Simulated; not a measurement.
# CH4B2O2: a spread of methods and bases

Aim: run CH4B2O2 under a spread of inputs, and see what each costs and gives.

Computed with an electronic-structure code, Gaussian basis. Level: the settings change from run to run.

**1. The molecule**

The geometry comes from an earlier relaxation with PBE0-D4 in a triple-zeta def2 set; it is a stationary point, not always the lowest conformer.

SMILES `BOB1CO1`, 9 atoms, charge 0, spin multiplicity 1.

Atoms are counted from 1 here; the program's logs count them from 0.

Bond lengths: B1–O2 1.364 Å, B1–H6 1.195 Å, B1–H7 1.198 Å, O2–B3 1.352 Å, B3–C4 1.502 Å, B3–O5 1.331 Å, C4–O5 1.522 Å, C4–H8 1.086 Å, C4–H9 1.086 Å. Angles: O2–B1–H6 117.0°, O2–B1–H7 119.9°, H6–B1–H7 123.2°, B1–O2–B3 126.2°, O2–B3–C4 155.8°, O2–B3–O5 139.5°, C4–B3–O5 64.7°, B3–C4–O5 52.2°, B3–C4–H8 122.7°, B3–C4–H9 122.7°, O5–C4–H8 112.2°, O5–C4–H9 112.2°, H8–C4–H9 114.2°, B3–O5–C4 63.1°.

Coordinates:

```xyz
9
charge 0, multiplicity 1
B     1.80250   -0.07133   -1.00766
O     1.11428   -0.16048    0.16636
B    -0.21506    0.02355    0.32826
C    -1.53355   -0.07085    1.04054
O    -1.24057    0.59972   -0.29382
H     2.99337   -0.14559   -0.94466
H     1.20787    0.05979   -2.03916
H    -1.84247    0.64261    1.79936
H    -2.19787   -0.92372    0.93368
```

**2. r2SCAN0/6-31G**

Options: atoms shaken by 0.03 Å, D3(BJ) dispersion, high accuracy.

Contents of in.yaml:

```yaml
crystal:
  periodic: [false, false, false]
  atoms:
    - {symbol: B, position_ang: [1.812714, -0.085963, -0.999104]}
    - {symbol: O, position_ang: [1.094741, -0.139637, 0.201989]}
    - {symbol: B, position_ang: [-0.173877, 0.052314, 0.315350]}
    - {symbol: C, position_ang: [-1.493065, -0.093755, 1.082781]}
    - {symbol: O, position_ang: [-1.259757, 0.567987, -0.251848]}
    - {symbol: H, position_ang: [2.989054, -0.099829, -0.966294]}
    - {symbol: H, position_ang: [1.234711, 0.026294, -2.082062]}
    - {symbol: H, position_ang: [-1.816756, 0.674006, 1.829272]}
    - {symbol: H, position_ang: [-2.191361, -0.889341, 0.966739]}
basis:
  gaussian: {orbitals: 6-31G}
hamiltonian: {xc: {name: r2SCAN0}, dispersion: d3bj}
accuracy: high
```

Run with:

```
dft run in.yaml --threads 2 --pin off --events-out ev --progress --plain --max-ram 4352MiB
```

Output:

```text
Warning: the engine holds no damping parameters fitted to this dispersion correction and functional, so the run takes those fitted to r2scan0 beside the three-body term, which d3bj leaves out (hamiltonian.dispersion, under Limitations)
Functional definition: r2SCAN0
  name "r2SCAN0"
  cite "Bursch, Neugebauer, Ehlert & Grimme, J. Chem. Phys. 156, 134105 (2022) doi:10.1063/5.0086040"
  cite "Furness, Kaplan, Ning, Perdew & Sun, J. Phys. Chem. Lett. 11, 8208 (2020) doi:10.1021/acs.jpclett.0c02405"
  cite "Furness, Kaplan, Ning, Perdew & Sun, J. Phys. Chem. Lett. 11, 9248 (2020) doi:10.1021/acs.jpclett.0c03077"
  parent r2scan
  parameter a = 0.25
  parameter k0 = 0.174
  parameter k1 = 0.065
  parameter a1 = 4.9479
  exchange = (1 - a)*r2scan_x(k0 = k0, k1 = k1, a1 = a1) + a*exact_x
  correlation = r2scan_c
1330 factors; integrals over basis functions are off by at most 3.7e-9 eV
mean field evaluation 1: about -6538.5981 eV, gradient 4.7e1 eV
mean field evaluation 2: about -6534.9948 eV, gradient 6.5e1 eV
mean field evaluation 4: about -6542.6650 eV, gradient 2.8e0 eV
mean field evaluation 8: about -6542.8820 eV, gradient 2.3e-1 eV
mean field evaluation 16: about -6542.8821 eV, gradient 4.2e-6 eV
mean field -6542.88212611 eV, -240.4464832097 hartree, gradient 2.4e-8 eV, S^2 0.000000; 0 other end points of the search recorded, 0 dependent functions left out
reference -6542.88212653 eV, -240.4464832253 hartree; 18, 18 occupied and 35, 35 virtual orbitals, 1330 factors
Total energy: -6542.92314215 eV, -240.4479905214 hartree
```

Run time: 3.7 s. Hardware: 2 threads of Intel Xeon at 2.60GHz, shared host; peak memory 0.42 GiB.

**3. r2SCAN0/x2c-TZVPPall**

Set apart from the defaults: a grid of angular degree 23, D3(BJ) dispersion, relativity set to scalar, the search for lower states set to off.

Contents of in.yaml:

```yaml
crystal:
  periodic: [false, false, false]
  atoms:
    - {symbol: B, position_ang: [1.802496, -0.071330, -1.007660]}
    - {symbol: O, position_ang: [1.114284, -0.160485, 0.166355]}
    - {symbol: B, position_ang: [-0.215056, 0.023546, 0.328258]}
    - {symbol: C, position_ang: [-1.533553, -0.070848, 1.040541]}
    - {symbol: O, position_ang: [-1.240568, 0.599720, -0.293818]}
    - {symbol: H, position_ang: [2.993372, -0.145587, -0.944657]}
    - {symbol: H, position_ang: [1.207868, 0.059792, -2.039159]}
    - {symbol: H, position_ang: [-1.842470, 0.642614, 1.799357]}
    - {symbol: H, position_ang: [-2.197872, -0.923722, 0.933683]}
basis:
  gaussian: {orbitals: x2c-TZVPPall, final_grid: {core_spheres: 8, valence_spheres: 7, degree: 23}}
hamiltonian: {xc: {name: r2SCAN0}, dispersion: d3bj, pseudopotentials: {relativity: scalar}}
scf: {lower_state_search: off}
output: {forces: true}
```

Launched as before.

Output (excerpt; [...] marks lines left out):

```text
Warning: the engine holds no damping parameters fitted to this dispersion correction and functional, so the run takes those fitted to r2scan0 beside the three-body term, which d3bj leaves out (hamiltonian.dispersion, under Limitations)
Functional definition: r2SCAN0
  name "r2SCAN0"
  cite "Bursch, Neugebauer, Ehlert & Grimme, J. Chem. Phys. 156, 134105 (2022) doi:10.1063/5.0086040"
  cite "Furness, Kaplan, Ning, Perdew & Sun, J. Phys. Chem. Lett. 11, 8208 (2020) doi:10.1021/acs.jpclett.0c02405"
  cite "Furness, Kaplan, Ning, Perdew & Sun, J. Phys. Chem. Lett. 11, 9248 (2020) doi:10.1021/acs.jpclett.0c03077"
  parent r2scan
[...]
1058 factors; their error is unknown
[...]
mean field -6552.16089806 eV, -240.7874717894 hartree, gradient 4.8e-6 eV, S^2 0.000000; 0 other end points of the search recorded, 0 dependent functions left out
[...]
reference -6552.16090794 eV, -240.7874721525 hartree; 18, 18 occupied and 193, 193 virtual orbitals, 1058 factors
Total energy: -6552.20194574 eV, -240.7889802641 hartree
Relativity: scalar
Atom 0 at     1.802496    -0.071330    -1.007660 Å, force    -0.008390    -0.001538     0.028942 eV/Å
Atom 1 at     1.114284    -0.160485     0.166355 Å, force    -0.181096     0.045046    -0.110900 eV/Å
Atom 2 at    -0.215056     0.023546     0.328258 Å, force    -0.056705     0.056502    -0.068385 eV/Å
Atom 3 at    -1.533553    -0.070848     1.040541 Å, force    -0.016437    -0.020717     0.054767 eV/Å
Atom 4 at    -1.240568     0.599720    -0.293818 Å, force     0.176788    -0.120868     0.132504 eV/Å
Atom 5 at     2.993372    -0.145587    -0.944657 Å, force    -0.147235     0.008226    -0.008635 eV/Å
Atom 6 at     1.207868     0.059792    -2.039159 Å, force     0.061599    -0.011922     0.127609 eV/Å
Atom 7 at    -1.842470     0.642614     1.799357 Å, force     0.053009    -0.119429    -0.156821 eV/Å
Atom 8 at    -2.197872    -0.923722     0.933683 Å, force     0.118468     0.164699     0.000921 eV/Å
Dipole moment:    -0.002986    -0.127566     0.169642 e Å
Checks for a lower state left out: stability, starts, cluster_reference, orbital_swaps, neighbouring_geometries, increment
```

It took 3 s on 2 threads of Intel Xeon at 2.60GHz, shared host; peak memory 0.45 GiB.

Largest force 0.252 eV/Å, dipole 1.02 D.

**4. r2SCAN0/def2-TZVPP**

Set apart from the defaults: D3(BJ) dispersion, high accuracy.

in.yaml: that of step 3 with these lines changed.

```diff
@@ -13,5 +13,5 @@
 basis:
-  gaussian: {orbitals: x2c-TZVPPall, final_grid: {core_spheres: 8, valence_spheres: 7, degree: 23}}
-hamiltonian: {xc: {name: r2SCAN0}, dispersion: d3bj, pseudopotentials: {relativity: scalar}}
-scf: {lower_state_search: off}
+  gaussian: {orbitals: def2-TZVPP}
+hamiltonian: {xc: {name: r2SCAN0}, dispersion: d3bj}
+accuracy: high
 output: {forces: true}
```

Same command.

Output (excerpt; [...] marks lines left out):

```text
Warning: the engine holds no damping parameters fitted to this dispersion correction and functional, so the run takes those fitted to r2scan0 beside the three-body term, which d3bj leaves out (hamiltonian.dispersion, under Limitations)
Functional definition: r2SCAN0
  name "r2SCAN0"
  cite "Bursch, Neugebauer, Ehlert & Grimme, J. Chem. Phys. 156, 134105 (2022) doi:10.1063/5.0086040"
  cite "Furness, Kaplan, Ning, Perdew & Sun, J. Phys. Chem. Lett. 11, 8208 (2020) doi:10.1021/acs.jpclett.0c02405"
  cite "Furness, Kaplan, Ning, Perdew & Sun, J. Phys. Chem. Lett. 11, 9248 (2020) doi:10.1021/acs.jpclett.0c03077"
  parent r2scan
[...]
3688 factors; integrals over basis functions are off by at most 4.0e-8 eV
[...]
mean field -6548.54543024 eV, -240.6546057978 hartree, gradient 2.8e-8 eV, S^2 0.000000; 0 other end points of the search recorded, 0 dependent functions left out
[...]
reference -6548.54543110 eV, -240.6546058293 hartree; 18, 18 occupied and 193, 193 virtual orbitals, 3688 factors
Total energy: -6548.58646890 eV, -240.6561139408 hartree
Atom 0 at     1.802496    -0.071330    -1.007660 Å, force     0.000742    -0.000842     0.020755 eV/Å
Atom 1 at     1.114284    -0.160485     0.166355 Å, force    -0.180174     0.043589    -0.105575 eV/Å
Atom 2 at    -0.215056     0.023546     0.328258 Å, force    -0.046545     0.053384    -0.061145 eV/Å
Atom 3 at    -1.533553    -0.070848     1.040541 Å, force    -0.022564    -0.017401     0.050491 eV/Å
Atom 4 at    -1.240568     0.599720    -0.293818 Å, force     0.165965    -0.119408     0.131442 eV/Å
Atom 5 at     2.993372    -0.145587    -0.944657 Å, force    -0.144916     0.008121    -0.010003 eV/Å
Atom 6 at     1.207868     0.059792    -2.039159 Å, force     0.060792    -0.011774     0.126390 eV/Å
Atom 7 at    -1.842470     0.642614     1.799357 Å, force     0.052259    -0.116888    -0.153146 eV/Å
Atom 8 at    -2.197872    -0.923722     0.933683 Å, force     0.114440     0.161219     0.000792 eV/Å
Dipole moment:    -0.002900    -0.127865     0.169968 e Å
```

Wall time 22 s (2 threads of Intel Xeon at 2.60GHz, shared host); peak memory 1.2 GiB.

Largest force 0.243 eV/Å, dipole 1.02 D.

**5. r2SCAN50/def2-mTZVP**

Set apart from the defaults: D3(BJ) dispersion.

in.yaml: that of step 4 with these lines changed.

```diff
@@ -13,5 +13,4 @@
 basis:
-  gaussian: {orbitals: def2-TZVPP}
-hamiltonian: {xc: {name: r2SCAN0}, dispersion: d3bj}
-accuracy: high
+  gaussian: {orbitals: def2-mTZVP}
+hamiltonian: {xc: {name: r2SCAN50}, dispersion: d3bj}
 output: {forces: true}
```

Same command.

Output (excerpt; [...] marks lines left out):

```text
Warning: the engine holds no damping parameters fitted to this dispersion correction and functional, so the run takes those fitted to r2scan50 beside the three-body term, which d3bj leaves out (hamiltonian.dispersion, under Limitations)
Functional definition: r2SCAN50
  name "r2SCAN50"
  cite "Bursch, Neugebauer, Ehlert & Grimme, J. Chem. Phys. 156, 134105 (2022) doi:10.1063/5.0086040"
  cite "Furness, Kaplan, Ning, Perdew & Sun, J. Phys. Chem. Lett. 11, 8208 (2020) doi:10.1021/acs.jpclett.0c02405"
  cite "Furness, Kaplan, Ning, Perdew & Sun, J. Phys. Chem. Lett. 11, 9248 (2020) doi:10.1021/acs.jpclett.0c03077"
  parent r2scan
[...]
1089 factors; integrals over basis functions are off by at most 1.1e-3 eV
[...]
mean field -6547.42332254 eV, -240.6133691005 hartree, gradient 1.7e-5 eV, S^2 0.000000; 0 other end points of the search recorded, 0 dependent functions left out
[...]
reference -6547.42333055 eV, -240.6133693948 hartree; 18, 18 occupied and 99, 99 virtual orbitals, 1089 factors
Total energy: -6547.46860757 eV, -240.6150332946 hartree
Atom 0 at     1.802496    -0.071330    -1.007660 Å, force    -0.052393    -0.001539     0.109206 eV/Å
Atom 1 at     1.114284    -0.160485     0.166355 Å, force    -0.377462     0.085510    -0.247257 eV/Å
Atom 2 at    -0.215056     0.023546     0.328258 Å, force    -0.121099     0.183057    -0.235664 eV/Å
Atom 3 at    -1.533553    -0.070848     1.040541 Å, force     0.054623     0.137041    -0.247131 eV/Å
Atom 4 at    -1.240568     0.599720    -0.293818 Å, force     0.372651    -0.470342     0.653708 eV/Å
Atom 5 at     2.993372    -0.145587    -0.944657 Å, force    -0.289393     0.014173    -0.026015 eV/Å
Atom 6 at     1.207868     0.059792    -2.039159 Å, force     0.135264    -0.022011     0.247569 eV/Å
Atom 7 at    -1.842470     0.642614     1.799357 Å, force     0.081608    -0.216430    -0.267825 eV/Å
Atom 8 at    -2.197872    -0.923722     0.933683 Å, force     0.196201     0.290541     0.013407 eV/Å
Dipole moment:     0.007502    -0.138236     0.174130 e Å
```

It took 3 s on 2 threads of Intel Xeon at 2.60GHz, shared host; peak memory 0.42 GiB.

Largest force 0.887 eV/Å, dipole 1.07 D.

**6. PBE0/def2-SVP**

This run has finite nuclei, relativity set to scalar.

in.yaml: that of step 5 with these lines changed.

```diff
@@ -13,4 +13,4 @@
 basis:
-  gaussian: {orbitals: def2-mTZVP}
-hamiltonian: {xc: {name: r2SCAN50}, dispersion: d3bj}
+  gaussian: {orbitals: def2-SVP, nuclear_model: gaussian}
+hamiltonian: {xc: {name: PBE0}, pseudopotentials: {relativity: scalar}}
 output: {forces: true}
```

Launched as before.

Output (excerpt; [...] marks lines left out):

```text
Functional definition: PBE0
  name "PBE0"
  cite "Adamo & Barone, J. Chem. Phys. 110, 6158 (1999) doi:10.1063/1.478522"
  cite "Perdew, Burke & Ernzerhof, Phys. Rev. Lett. 77, 3865 (1996) doi:10.1103/PhysRevLett.77.3865"
  parent pbe
[...]
893 factors; integrals over basis functions are off by at most 1.3e-3 eV
[...]
mean field -6541.13819975 eV, -240.3823950981 hartree, gradient 2.2e-5 eV, S^2 0.000000; 0 other end points of the search recorded, 0 dependent functions left out
[...]
reference -6541.13822681 eV, -240.3823960925 hartree; 18, 18 occupied and 72, 72 virtual orbitals, 893 factors
Total energy: -6541.13822681 eV, -240.3823960925 hartree
Relativity: scalar
Atom 0 at     1.802496    -0.071330    -1.007660 Å, force    -0.114408    -0.019286     0.249785 eV/Å
Atom 1 at     1.114284    -0.160485     0.166355 Å, force     0.015741     0.006430    -0.065378 eV/Å
Atom 2 at    -0.215056     0.023546     0.328258 Å, force     0.023067     0.089916    -0.130839 eV/Å
Atom 3 at    -1.533553    -0.070848     1.040541 Å, force     0.108437     0.123795    -0.270445 eV/Å
Atom 4 at    -1.240568     0.599720    -0.293818 Å, force     0.118789    -0.145158     0.215353 eV/Å
Atom 5 at     2.993372    -0.145587    -0.944657 Å, force     0.301634    -0.016920     0.005443 eV/Å
Atom 6 at     1.207868     0.059792    -2.039159 Å, force    -0.137468     0.028887    -0.250467 eV/Å
Atom 7 at    -1.842470     0.642614     1.799357 Å, force    -0.100069     0.214703     0.259747 eV/Å
Atom 8 at    -2.197872    -0.923722     0.933683 Å, force    -0.215724    -0.282368    -0.013199 eV/Å
Dipole moment:    -0.040306    -0.119050     0.174214 e Å
```

Run time: 1.4 s. Hardware: 2 threads of Intel Xeon at 2.60GHz, shared host; peak memory 0.42 GiB.

Largest force 0.356 eV/Å, dipole 1.03 D.

(Continued in part 2 of 2.)
